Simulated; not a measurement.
# Tl3Cu: a listed cell, distorted in several ways

Aim: see how energy, forces, stress and gap of Tl3Cu answer to swapped elements, distortions that keep the symmetry. Nothing is relaxed unless a step says so.

Computed with an electronic-structure code (DFT PBE, scalar-relativistic, plane waves, PAW, unless a step's input says otherwise).

1 further run of the same task is left out (it didn't finish).

## Step 1: The starting structure

The structure is cubic, space group Pm-3m (No. 221). The conventional cell has a = 4.717 Å, b = 4.717 Å, c = 4.717 Å, α = 90.00°, β = 90.00°, γ = 90.00°. Around Tl (site symmetry 4/mmm) lie 8 Tl at 3.34 Å and 4 Cu at 3.34 Å. Around Cu (site symmetry m-3m) lie 12 Tl at 3.34 Å.

Structure file:

```xyz
4
Lattice="4.7170 0.0000 0.0000 0.0000 4.7170 0.0000 0.0000 0.0000 4.7170" Properties=species:S:1:pos:R:3 pbc="T T T"
Tl    0.0000    2.3585    2.3585
Tl    2.3585    0.0000    2.3585
Tl    2.3585    2.3585    0.0000
Cu    0.0000    0.0000    0.0000
```

The structure comes from the Materials Project (structure only).

## Step 2: A change within the space group

What differs from the listed cell: strain xx, yy, zz, yz, xz, xy = +0.7, +0.7, +0.7, +0.0, +0.0, +0.0 %.

Contents of input.yaml:

```yaml
crystal:
  lattice:
    - [4.749922646, 0.0, 0.0]
    - [0.0, 4.749922646, 0.0]
    - [0.0, 0.0, 4.749922646]
  atoms:
    - { symbol: Tl, position: [0.0, 0.5, 0.5] }
    - { symbol: Tl, position: [0.5, 0.0, 0.5] }
    - { symbol: Tl, position: [0.5, 0.5, 0.0] }
    - { symbol: Cu, position: [0.0, 0.0, 0.0] }
basis:
  ecutwfc: 420
kpoints:
  mp_grid: { grid: [10, 10, 10] }
hamiltonian:
  xc: pbe
scf:
  occupations: { method: gaussian, width: 0.1 }
output:
  forces: true
  stress: true
  eigenvalues: true
  populations: true
```

On the command line:

```console
$ dft run input.yaml --threads 1 --pin off --max-ram 1331MiB --backend cpu --events-out ev --progress --plain --runs-dir out
```

Log, shortened:

```text
Warning: RAYON_NUM_THREADS=1 ignored (pool sized by the plan → 1); use --threads N
[...]
Pseudopotentials: kind: paw
Pseudopotential: Tl, paw, valence charge 13, recommended cutoff 420 eV (normal), Tl.paw
Pseudopotential: Cu, paw, valence charge 19, recommended cutoff 420 eV (normal), Cu.paw
Functional definition: PBE
[...]
Crystal: 4 atoms, lattice volume = 107.167 Å³
Basis set: ecut = 420 eV, 2103 PW (Γ), exchange–correlation on 64×64×64 points (8 copies of the dense FFT grid, shifted against one another)
Bands: 35, of which v1, the nominal top of the filled ones, is band 29 counted from 1 (28 counted from 0)
Symmetry: 48 space group operations
Space group: Pm-3m (ITA 221), of the structure as read, at distance tolerance 4.7e-5 Å
k-points: 56 of 1000
[...]
SCF iter   1: F=—  HF=-40956.429747 eV  |F-HF|=—  |Δ(HF+E_count)|=         —  Δρ=1.24e-3  dr2=3.08e-3  ethr=1.77e-3  ⟨swp⟩=6.5  Hψ=7718  notcnv=0
[...]
SCF iter   7: F=-40956.430515 eV  HF=-40956.430515 eV  |F-HF|=3.91e-8  |Δ(HF+E_count)|=   5.50e-9  Δρ=5.49e-6  dr2=7.18e-8  ethr=1.72e-10  ⟨swp⟩=7.0  Hψ=7744  notcnv=0
[...]
SCF converged after 7 iterations
Free energy (F): -40956.430515 eV
[...]
E sigma→0 (E₀):  -40956.426253 eV
Entropy (-TS):   -0.008523 eV (-2.131 meV/atom)
Fermi energy:    9.851205 eV
[...]
--- Forces (eV/Å), atoms counted from 1 ---
  atom   1  Tl     0.00000000     0.00000000     0.00000000
  atom   2  Tl     0.00000000    -0.00000000    -0.00000000
  atom   3  Tl     0.00000000    -0.00000000     0.00000000
  atom   4  Cu    -0.00000000     0.00000000    -0.00000000
[...]
--- Stress (GPa, compression-positive) ---
       -0.659029       0.000000       0.000000
       -0.000000      -0.659029       0.000000
        0.000000       0.000000      -0.659029
  P = ⅓ Tr σ = -0.6590 GPa (-6.590 kbar)
--- Band table (eV; the first three rows and the last of 56) ---
[...]
--- Löwdin populations: 4 sites ---
  site symbol       q [e]
     0     Tl     13.1265
     1     Tl     13.1265
     2     Tl     13.1265
     3     Cu     18.5255
  spilling = 0.001636 (of n_electrons = 58.000000)
```

Wall time 14 s (1 thread of an Arm CPU, shared host); peak memory 0.43 GiB.

Per atom:

| atom | Löwdin electrons |
| --- | --- |
| Tl1 | 13.13 |
| Tl2 | 13.13 |
| Tl3 | 13.13 |
| Cu4 | 18.53 |

## Step 3: A distortion that keeps the symmetry

What differs from the listed cell: strain xx, yy, zz, yz, xz, xy = -2.7, -2.7, -2.7, +0.0, +0.0, +0.0 %.

Changes to input.yaml since step 2:

```diff
@@ -2,5 +2,5 @@
   lattice:
-    - [4.749922646, 0.0, 0.0]
-    - [0.0, 4.749922646, 0.0]
-    - [0.0, 0.0, 4.749922646]
+    - [4.5887428244, 0.0, 0.0]
+    - [0.0, 4.5887428244, 0.0]
+    - [0.0, 0.0, 4.5887428244]
   atoms:
@@ -23 +23,5 @@
   populations: true
+  write_density: true
+  write_potential: true
+  elf: true
+  volumetric_format: npy
```

On the command line:

```console
$ dft run input.yaml --threads 1 --pin off --max-ram 1331MiB --backend cpu --events-out ev --progress --plain --runs-dir out
```

Log, shortened:

```text
Warning: RAYON_NUM_THREADS=1 ignored (pool sized by the plan → 1); use --threads N
[...]
[... 4 set-up lines as earlier in the session ...]
[...]
Crystal: 4 atoms, lattice volume = 96.623 Å³
Basis set: ecut = 420 eV, 1863 PW (Γ), exchange–correlation on 64×64×64 points (8 copies of the dense FFT grid, shifted against one another)
Bands: 35, of which v1, the nominal top of the filled ones, is band 29 counted from 1 (28 counted from 0)
[... 1 set-up line as earlier in the session ...]
Space group: Pm-3m (ITA 221), of the structure as read, at distance tolerance 4.6e-5 Å
k-points: 56 of 1000
[...]
SCF iter   1: F=—  HF=-40956.356517 eV  |F-HF|=—  |Δ(HF+E_count)|=         —  Δρ=1.20e-3  dr2=2.11e-3  ethr=1.77e-3  ⟨swp⟩=6.7  Hψ=7826  notcnv=0
[...]
SCF converged after 7 iterations
Free energy (F): -40956.357637 eV
[...]
E sigma→0 (E₀):  -40956.352970 eV
Entropy (-TS):   -0.009333 eV (-2.333 meV/atom)
Fermi energy:    11.359334 eV
[...]
--- Forces (eV/Å), atoms counted from 1 ---
  atom   1  Tl     0.00000000     0.00000000    -0.00000000
  atom   2  Tl     0.00000000    -0.00000000    -0.00000000
  atom   3  Tl     0.00000000    -0.00000000    -0.00000000
  atom   4  Cu    -0.00000000     0.00000000    -0.00000000
[...]
--- Stress (GPa, compression-positive) ---
        3.278467       0.000000       0.000000
        0.000000       3.278467       0.000000
        0.000000      -0.000000       3.278467
  P = ⅓ Tr σ = 3.2785 GPa (32.785 kbar)
--- Band table (eV; the first three rows and the last of 56) ---
[...]
--- Löwdin populations: 4 sites ---
  site symbol       q [e]
     0     Tl     13.1387
     1     Tl     13.1387
     2     Tl     13.1387
     3     Cu     18.4759
  spilling = 0.001862 (of n_electrons = 58.000000)
```

Wall time 15 s (1 thread of an Arm CPU, shared host); peak memory 0.42 GiB.

Site by site:

| atom | Löwdin electrons |
| --- | --- |
| Tl1 | 13.14 |
| Tl2 | 13.14 |
| Tl3 | 13.14 |
| Cu4 | 18.48 |

Density in a lattice plane of the grid's cell (edges 4.59 and 4.59 Å, at 0.000 of the third edge), which holds Tl and Cu.

Values in e/Å³, 12 rows by 12 columns:
```
19.00  6.41  0.79  0.17  0.08  0.06  0.06  0.06  0.08  0.17  0.79  6.41
 1.51  0.79  0.26  0.13  0.10  0.11  0.12  0.11  0.10  0.13  0.26  0.79
 0.20  0.17  0.13  0.13  0.19  0.32  0.40  0.32  0.19  0.13  0.13  0.17
 0.08  0.08  0.10  0.19  0.52  1.25  1.73  1.25  0.52  0.19  0.10  0.08
 0.06  0.06  0.11  0.32  1.25  3.59  5.32  3.59  1.25  0.32  0.11  0.06
 0.05  0.06  0.12  0.40  1.73  5.32  8.42  5.32  1.73  0.40  0.12  0.06
 0.06  0.06  0.11  0.32  1.25  3.59  5.32  3.59  1.25  0.32  0.11  0.06
 0.08  0.08  0.10  0.19  0.52  1.25  1.73  1.25  0.52  0.19  0.10  0.08
 0.20  0.17  0.13  0.13  0.19  0.32  0.40  0.32  0.19  0.13  0.13  0.17
 1.51  0.79  0.26  0.13  0.10  0.11  0.12  0.11  0.10  0.13  0.26  0.79
19.00  6.41  0.79  0.17  0.08  0.06  0.06  0.06  0.08  0.17  0.79  6.41
70.31 19.00  1.51  0.20  0.08  0.06  0.05  0.06  0.08  0.20  1.51 19.00
```
Columns run along the first of these edges and rows up along the second, over one cell in 12 and 12 even steps from the bottom left corner. Atoms in the plane (fractional): Tl at (0.50, 0.50), Cu at (0.00, 0.00).

ELF in the same plane.

Ten even steps from '0' (0.01) to '9' (0.93):
```
874211111110001111111247
442211111111111111111224
221111111111111111111112
111111112222222221111111
111111222333333322211111
111112223344444332221111
111112233443334433221111
111122334321012343322111
001122343200000234322110
001122343200000234322110
001122343200000234322110
111122334321012343322111
111112233443334433221111
111112223344444332221111
111111222333333322211111
111111112222222221111111
221111111111111111111112
442211111111111111111224
874211111110001111111247
995321111110001111112359
```
Columns run along the first of these edges and rows up along the second, over one cell in 24 and 20 even steps from the bottom left corner. Atoms in the plane (fractional): Tl at (0.50, 0.50), Cu at (0.00, 0.00).

Both are smooth fields of the valence electrons: close to the nuclei they are not physical.

## Step 4: The same system, input altered

Changes to input.yaml since step 3:

```diff
@@ -18,10 +18,7 @@
   occupations: { method: gaussian, width: 0.1 }
+  max_iter: 100
 output:
   forces: true
+  eigenvalues: true
   stress: true
-  eigenvalues: true
-  populations: true
-  write_density: true
-  write_potential: true
-  elf: true
-  volumetric_format: npy
+ENCUT: 400
```

On the command line:

```console
$ dft run input.yaml --threads 1 --pin off --max-ram 1331MiB --backend cpu --events-out ev --progress --plain --runs-dir out
```

Log:

```text
Error: YAML parse error: error: line 24 column 1: unknown field `ENCUT`, expected one of crystal, accuracy, basis, kpoints, hamiltonian, magnetization, projection, total_charge, correlation, batch, efield, external_charges, scf, relax, neb, saddle, md, ramp, phonons, dielectric, real_time, elastic, magnetic_configurations, gw, evaluate, workflow, output, checkpoint, execution
  --> <input>:24:1
   |
22 |   eigenvalues: true
23 |   stress: true
24 | ENCUT: 400
   | ^ unknown field `ENCUT`, expected one of crystal, accuracy, basis, kpoints, hamiltonian, magnetization, projection, total_charge, correlation, batch, efield, external_charges, scf, relax, neb, saddle, md, ramp, phonons, dielectric, real_time, elastic, magnetic_configurations, gw, evaluate, workflow, output, checkpoint, execution
```

Run time: 0.01 s. Hardware: 1 thread, shared host; peak memory 0.05 GiB.

## Step 5: What went wrong

The run ended at the input check. Its message: «line 24 column 1: unknown field `ENCUT`, expected one of crystal, accuracy, basis, kpoints, hamiltonian, magnetization, ...»

The suspect setting: ENCUT is 400. The key belongs to a different code's input format, or to another block.

The cure: delete ENCUT.

## Step 6: Substitution of an element, cell strained: Cu → Fe, first probe

The change: Fe takes all sites of Cu, and lengths are scaled by 1.000 as a first guess of the size; strain xx, yy, zz, yz, xz, xy = -1.6, -1.6, -1.6, +0.0, +0.0, +0.0 %.

Contents of input.yaml:

```yaml
crystal:
  lattice:
    - [4.6412901821, 0.0, 0.0]
    - [0.0, 4.6412901821, 0.0]
    - [0.0, 0.0, 4.6412901821]
  atoms:
    - { symbol: Tl, position: [0.0, 0.5, 0.5] }
    - { symbol: Tl, position: [0.5, 0.0, 0.5] }
    - { symbol: Tl, position: [0.5, 0.5, 0.0] }
    - { symbol: Fe, position: [0.0, 0.0, 0.0], spin: 4.0 }
basis:
  ecutwfc: 420
kpoints:
  mp_grid: { grid: [4, 4, 4] }
hamiltonian:
  xc: pbe
scf:
  occupations: { method: gaussian, width: 0.1 }
  lower_state_search: "off"
output:
  forces: true
  stress: true
  eigenvalues: true
  populations: true
magnetization:
  spin_polarized: true
```

On the command line:

```console
$ dft run input.yaml --threads 1 --pin off --max-ram 1331MiB --backend cpu --events-out ev --progress --plain --runs-dir out
```

Log, shortened:

```text
[...]
SCF converged after 16 iterations
an eigenvalue changed by more than its tolerance at an iteration that met the thresholds in force, so the SCF went on 1 time: the last check found none over its tolerance
Magnetization: 3.1250 μB (29.0625 up, 25.9375 down)
Absolute magnetization: 3.4189 μB (∫|ρ↑−ρ↓|, with the PAW one-centre terms)
Spin contamination: 0.1998 ħ² per cell (⟨S²⟩ above its minimum at these occupations)
Per-site moments (μB) at R_I (Å): [(-0.015470891276612983, 1.3537787015022005), (-0.015470891276612742, 1.3537787015022005), (-0.015470891276613559, 1.3537787015022005), (3.214505231589688, 1.3537787015022005)]
Free energy (F): -38810.668842 eV
[...]
E sigma→0 (E₀):  -38810.660240 eV
Entropy (-TS):   -0.017205 eV (-4.301 meV/atom)
Fermi energy:    11.188921 eV
[...]
--- Forces (eV/Å), atoms counted from 1 ---
  atom   1  Tl     0.00000000     0.00000000     0.00000000
  atom   2  Tl    -0.00000000    -0.00000000     0.00000000
  atom   3  Tl    -0.00000000    -0.00000000     0.00000000
  atom   4  Fe    -0.00000000    -0.00000000     0.00000000
[...]
--- Stress (GPa, compression-positive) ---
        0.534655      -0.000000       0.000000
       -0.000000       0.534655       0.000000
        0.000000       0.000000       0.534655
  P = ⅓ Tr σ = 0.5347 GPa (5.347 kbar)
--- Band table (eV; the first three rows and the last of 20) ---
[...]
--- Löwdin populations: 4 sites ---
  site symbol       q [e]    m [muB]
     0     Tl     13.2268    -0.0395
     1     Tl     13.2268    -0.0395
     2     Tl     13.2268    -0.0395
     3     Fe     15.1985     3.2411
  spilling = 0.002199 (of n_electrons = 55.000000)
```

Wall time 9.4 s (1 thread of an Arm CPU, shared host); peak memory 0.37 GiB.

Per atom:

| atom | moment in the atom's sphere (μB) | Löwdin electrons |
| --- | --- | --- |
| Tl1 | -0.02 | 13.23 |
| Tl2 | -0.02 | 13.23 |
| Tl3 | -0.02 | 13.23 |
| Fe4 | 3.21 | 15.20 |

(Part 1 of 2 ends here.)
